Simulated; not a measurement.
# C₂H₅BO₂: single points with varied inputs, part 2 of 2

Gaussian basis; the settings change from run to run. The steps go on from the part before.

**8. PBE/def2-mTZVP**

This run has density fitting with cc-pVTZ-jkfit, a point charge of 0.50 e beside it, D3(BJ) dispersion.

in.yaml reads:

```yaml
crystal:
  periodic: [false, false, false]
  atoms:
    - {symbol: C, position_ang: [-1.391296, -0.922216, 0.304238]}
    - {symbol: B, position_ang: [-0.265517, 0.144594, 0.314513]}
    - {symbol: O, position_ang: [0.678713, 0.110587, -0.694269]}
    - {symbol: C, position_ang: [1.803830, 0.863181, -0.672550]}
    - {symbol: O, position_ang: [2.351166, 1.256290, 0.306003]}
    - {symbol: H, position_ang: [-1.355968, -1.489163, 1.242483]}
    - {symbol: H, position_ang: [-1.336124, -1.622451, -0.530334]}
    - {symbol: H, position_ang: [-2.373708, -0.437547, 0.302960]}
    - {symbol: H, position_ang: [-0.189373, 1.016183, 1.128917]}
    - {symbol: H, position_ang: [2.161378, 1.029244, -1.698964]}
basis:
  gaussian: {orbitals: def2-mTZVP, fitting: {mean_field: cc-pVTZ-jkfit}, point_charges: [{charge: 0.50, position_ang: [6.999, 0.432, 0.591]}]}
hamiltonian: {xc: {name: PBE}, dispersion: d3bj}
output: {forces: true}
```

On the command line:

```bash
dft run in.yaml --threads 2 --pin off --events-out ev --progress --plain --max-ram 4352MiB
```

Standard output:

```text
Functional definition: PBE
  name "PBE"
  cite "Perdew, Burke & Ernzerhof, Phys. Rev. Lett. 77, 3865 (1996) doi:10.1103/PhysRevLett.77.3865"
  parent pbe
  parameter kappa = 0.804
  parameter beta = 0.06672455060314922
  exchange = pbe_x(kappa = kappa, mu = beta*pi^2/3)
  correlation = pbe_c(beta = beta)
545 factors; integrals over basis functions are off by at most 2.3e-1 eV
mean field evaluation 1: about -6908.5601 eV, gradient 8.1e1 eV
mean field evaluation 2: about -6884.2316 eV, gradient 1.3e2 eV
mean field evaluation 4: about -6920.8305 eV, gradient 1.3e1 eV
mean field evaluation 8: about -6921.1529 eV, gradient 2.7e-1 eV
mean field evaluation 16: about -6921.1531 eV, gradient 3.2e-5 eV
mean field -6921.15305251 eV, -254.3476833538 hartree, gradient 3.2e-5 eV, S^2 0.000000; 0 other end points of the search recorded, 0 dependent functions left out
the calculation of the forces begins
reference -6921.15309560 eV, -254.3476849373 hartree; 19, 19 occupied and 101, 101 virtual orbitals, 545 factors
Total energy: -6921.30822327 eV, -254.3533857739 hartree
Atom 0 at    -1.391296    -0.922216     0.304238 Å, force     0.221509     0.166599    -0.029095 eV/Å
Atom 1 at    -0.265517     0.144594     0.314513 Å, force    -0.429523    -0.043585     0.341891 eV/Å
Atom 2 at     0.678713     0.110587    -0.694269 Å, force    -0.175008    -0.383496    -0.476507 eV/Å
Atom 3 at     1.803830     0.863181    -0.672550 Å, force    -0.375049    -0.224331    -1.108239 eV/Å
Atom 4 at     2.351166     1.256290     0.306003 Å, force     1.007511     0.585971     1.447672 eV/Å
Atom 5 at    -1.355968    -1.489163     1.242483 Å, force    -0.044925    -0.151661     0.211059 eV/Å
Atom 6 at    -1.336124    -1.622451    -0.530334 Å, force    -0.020704    -0.178130    -0.178682 eV/Å
Atom 7 at    -2.373708    -0.437547     0.302960 Å, force    -0.241446     0.071945     0.012966 eV/Å
Atom 8 at    -0.189373     1.016183     1.128917 Å, force     0.018464     0.101570     0.073238 eV/Å
Atom 9 at     2.161378     1.029244    -1.698964 Å, force     0.075914     0.038976    -0.307486 eV/Å
Dipole moment:    -0.369017    -0.167933    -0.266599 e Å
```

Wall time 0.95 s (2 threads of Intel Xeon Platinum 8488C, shared host).

Largest force 1.859 eV/Å, dipole 2.33 D.

**9. r2SCAN50/6-31G***

Options: atoms shaken by 0.03 Å, D3(BJ) dispersion, high accuracy.

in.yaml reads:

```yaml
crystal:
  periodic: [false, false, false]
  atoms:
    - {symbol: C, position_ang: [-1.421263, -0.974067, 0.309829]}
    - {symbol: B, position_ang: [-0.268368, 0.111680, 0.313632]}
    - {symbol: O, position_ang: [0.685644, 0.127295, -0.686733]}
    - {symbol: C, position_ang: [1.802619, 0.823918, -0.683628]}
    - {symbol: O, position_ang: [2.347176, 1.230441, 0.288896]}
    - {symbol: H, position_ang: [-1.336101, -1.489513, 1.264800]}
    - {symbol: H, position_ang: [-1.316427, -1.600023, -0.575606]}
    - {symbol: H, position_ang: [-2.335317, -0.461953, 0.330206]}
    - {symbol: H, position_ang: [-0.192777, 0.981559, 1.128992]}
    - {symbol: H, position_ang: [2.128664, 1.035830, -1.710298]}
basis:
  gaussian: {orbitals: "6-31G*"}
hamiltonian: {xc: {name: r2SCAN50}, dispersion: d3bj}
accuracy: high
```

Launched as before.

Standard output:

```text
Warning: the engine holds no damping parameters fitted to this dispersion correction and functional, so the run takes those fitted to r2scan50 beside the three-body term, which d3bj leaves out (hamiltonian.dispersion, under Limitations)
Functional definition: r2SCAN50
  name "r2SCAN50"
  cite "Bursch, Neugebauer, Ehlert & Grimme, J. Chem. Phys. 156, 134105 (2022) doi:10.1063/5.0086040"
  cite "Furness, Kaplan, Ning, Perdew & Sun, J. Phys. Chem. Lett. 11, 8208 (2020) doi:10.1021/acs.jpclett.0c02405"
  cite "Furness, Kaplan, Ning, Perdew & Sun, J. Phys. Chem. Lett. 11, 9248 (2020) doi:10.1021/acs.jpclett.0c03077"
  parent r2scan
  parameter a = 0.5
  parameter k0 = 0.174
  parameter k1 = 0.065
  parameter a1 = 4.9479
  exchange = (1 - a)*r2scan_x(k0 = k0, k1 = k1, a1 = a1) + a*exact_x
  correlation = r2scan_c
1952 factors; integrals over basis functions are off by at most 3.9e-9 eV
mean field evaluation 1: about -6916.5031 eV, gradient 4.9e1 eV
mean field evaluation 2: about -6916.1879 eV, gradient 5.3e1 eV
mean field evaluation 4: about -6920.9611 eV, gradient 2.5e0 eV
mean field evaluation 8: about -6921.3370 eV, gradient 2.4e-1 eV
mean field evaluation 16: about -6921.3373 eV, gradient 4.7e-5 eV
mean field -6921.33726956 eV, -254.3544532054 hartree, gradient 9.0e-8 eV, S^2 0.000000; 0 other end points of the search recorded, 0 dependent functions left out
reference -6921.33726986 eV, -254.3544532163 hartree; 19, 19 occupied and 66, 66 virtual orbitals, 1952 factors
Total energy: -6921.39060936 eV, -254.3564134071 hartree
```

Run time: 4.7 s. Hardware: 2 threads of Intel Xeon Platinum 8488C, shared host.

**10. BLYP/def2-SVP**

Set apart from the defaults: density fitting with cc-pVTZ-jkfit, D3(BJ) with three-body dispersion.

in.yaml reads:

```yaml
crystal:
  periodic: [false, false, false]
  atoms:
    - {symbol: C, position_ang: [-1.391296, -0.922216, 0.304238]}
    - {symbol: B, position_ang: [-0.265517, 0.144594, 0.314513]}
    - {symbol: O, position_ang: [0.678713, 0.110587, -0.694269]}
    - {symbol: C, position_ang: [1.803830, 0.863181, -0.672550]}
    - {symbol: O, position_ang: [2.351166, 1.256290, 0.306003]}
    - {symbol: H, position_ang: [-1.355968, -1.489163, 1.242483]}
    - {symbol: H, position_ang: [-1.336124, -1.622451, -0.530334]}
    - {symbol: H, position_ang: [-2.373708, -0.437547, 0.302960]}
    - {symbol: H, position_ang: [-0.189373, 1.016183, 1.128917]}
    - {symbol: H, position_ang: [2.161378, 1.029244, -1.698964]}
basis:
  gaussian: {orbitals: def2-SVP, fitting: {mean_field: cc-pVTZ-jkfit}}
hamiltonian: {xc: {name: BLYP}, dispersion: d3bjatm}
```

Same command.

Standard output:

```text
Functional definition: BLYP
  name "BLYP"
  cite "Becke, Phys. Rev. A 38, 3098 (1988) doi:10.1103/PhysRevA.38.3098"
  cite "Lee, Yang & Parr, Phys. Rev. B 37, 785 (1988) doi:10.1103/PhysRevB.37.785"
  parameter beta = 0.0042
  parameter a = 0.04918
  parameter b = 0.132
  parameter c = 0.2533
  parameter d = 0.349
  exchange = b88_x(beta = beta)
  correlation = lyp_c(a = a, b = b, c = c, d = d)
545 factors; integrals over basis functions are off by at most 1.4e-1 eV
mean field evaluation 1: about -6908.4334 eV, gradient 7.3e1 eV
mean field evaluation 2: about -6885.6420 eV, gradient 1.3e2 eV
mean field evaluation 4: about -6919.4649 eV, gradient 1.1e1 eV
mean field evaluation 8: about -6919.7007 eV, gradient 2.7e-1 eV
mean field evaluation 16: about -6919.7009 eV, gradient 1.5e-5 eV
mean field -6919.70085426 eV, -254.2943160525 hartree, gradient 1.5e-5 eV, S^2 0.000000; 0 other end points of the search recorded, 0 dependent functions left out
reference -6919.70114468 eV, -254.2943267252 hartree; 19, 19 occupied and 76, 76 virtual orbitals, 545 factors
Total energy: -6920.02503719 eV, -254.3062295553 hartree
```

It took 0.65 s on 2 threads of Intel Xeon Platinum 8488C, shared host.

**11. The runs in one table**

| level | charge | multiplicity | geometry | functions | energy (eV) | time |
| --- | --- | --- | --- | --- | --- | --- |
| wB97/cc-pVDZ | 0 | 1 | shaken | 95 | -6921.956 | 0.9 s |
| MP2/cc-pVDZ | 0 | 1 | relaxed, point charge | 95 | -6908.023 | 2.1 s |
| HSE06/aug-cc-pVTZ | 1 | 2 | relaxed | 345 | -6910.508 | 64 s |
| PBE0/def2-mTZVP | 1 | 2 | relaxed | 120 | -6910.624 | 10 s |
| PBE0/aug-cc-pVTZ | 0 | 1 | relaxed, point charge | 345 | -6921.918 | 9 s |
| BHLYP/def2-mTZVP | -1 | 2 | relaxed | 120 | -6924.543 | 4.2 s |
| PBE/def2-mTZVP | 0 | 1 | relaxed, point charge | 120 | -6921.308 | 0.95 s |
| r2SCAN50/6-31G* | 0 | 1 | shaken | 85 | -6921.391 | 4.7 s |
| BLYP/def2-SVP | 0 | 1 | relaxed | 95 | -6920.025 | 0.65 s |

**12. Outcome**

What follows sums up all 2 parts.

```
quantity                    value
    runs                        9
quickest    BLYP/def2-SVP, 0.65 s
 slowest  HSE06/aug-cc-pVTZ, 64 s
```

What this shows: The runs differ in state or geometry as well as level, so their energies can't be set against each other. Run time spans a factor of 98, from BLYP/def2-SVP to HSE06/aug-cc-pVTZ. The jobs differ in tasks and options as well as level.
